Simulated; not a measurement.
# TiMoC2 (R-3m): equation of state

How stiff is TiMoC2 in PBEsol, and what volume does it want? The cell is scaled to several volumes.

All numbers are computed with an electronic-structure code; they aren't measurements. Logs are shortened: lines on timing, memory, paths and dates and some standing lists are left out, and cuts for length are marked.

### Step 1. Starting point

The structure is trigonal, space group R-3m (No. 166). The conventional cell has a = 3.064 Å, b = 3.064 Å, c = 15.170 Å, α = 90.00°, β = 90.00°, γ = 120.00°. Mo (site symmetry -3m) is surrounded by 6 C at 2.19 Å. Around Ti (site symmetry -3m) lie 6 C at 2.16 Å. Around C (site symmetry 3m) lie 3 Ti at 2.16 Å and 3 Mo at 2.19 Å.

The cell comes from a database or a generator and needn't be the stable form of this composition.

### Step 2. Equation of state, PBEsol

Potentials or basis: all-electron LAPW, scalar-relativistic.

No new run: the results of the series are fitted here.

Results:

```yaml
Equilibrium_volume: 9.95 Å³/atom
Bulk_modulus_at_fixed_shape_and_positions: 321 GPa
Pressure_derivative_of_the_bulk_modulus: 4.2
```

Energy against volume, from the lowest point:
| volume (Å³/atom) | energy (meV/atom) |
| --- | --- |
| 9.663 | 8.14 |
| 9.868 | 0.00 |
| 10.074 | 0.75 |
| 10.279 | 9.47 |
| 10.485 | 25.36 |
| 10.691 | 47.68 |
| 10.896 | 75.77 |

Caveat: the cell was scaled at fixed shape and fractional positions, which overstates the stiffness of a crystal with free parameters, most of all of layers and chains.

Timing: the PBEsol equation of state behind this (4 atoms in its input) took 86 s (wall time) on 2 threads of AMD EPYC 9R45 (Zen 5). The host was shared with other jobs. The program was a development build.
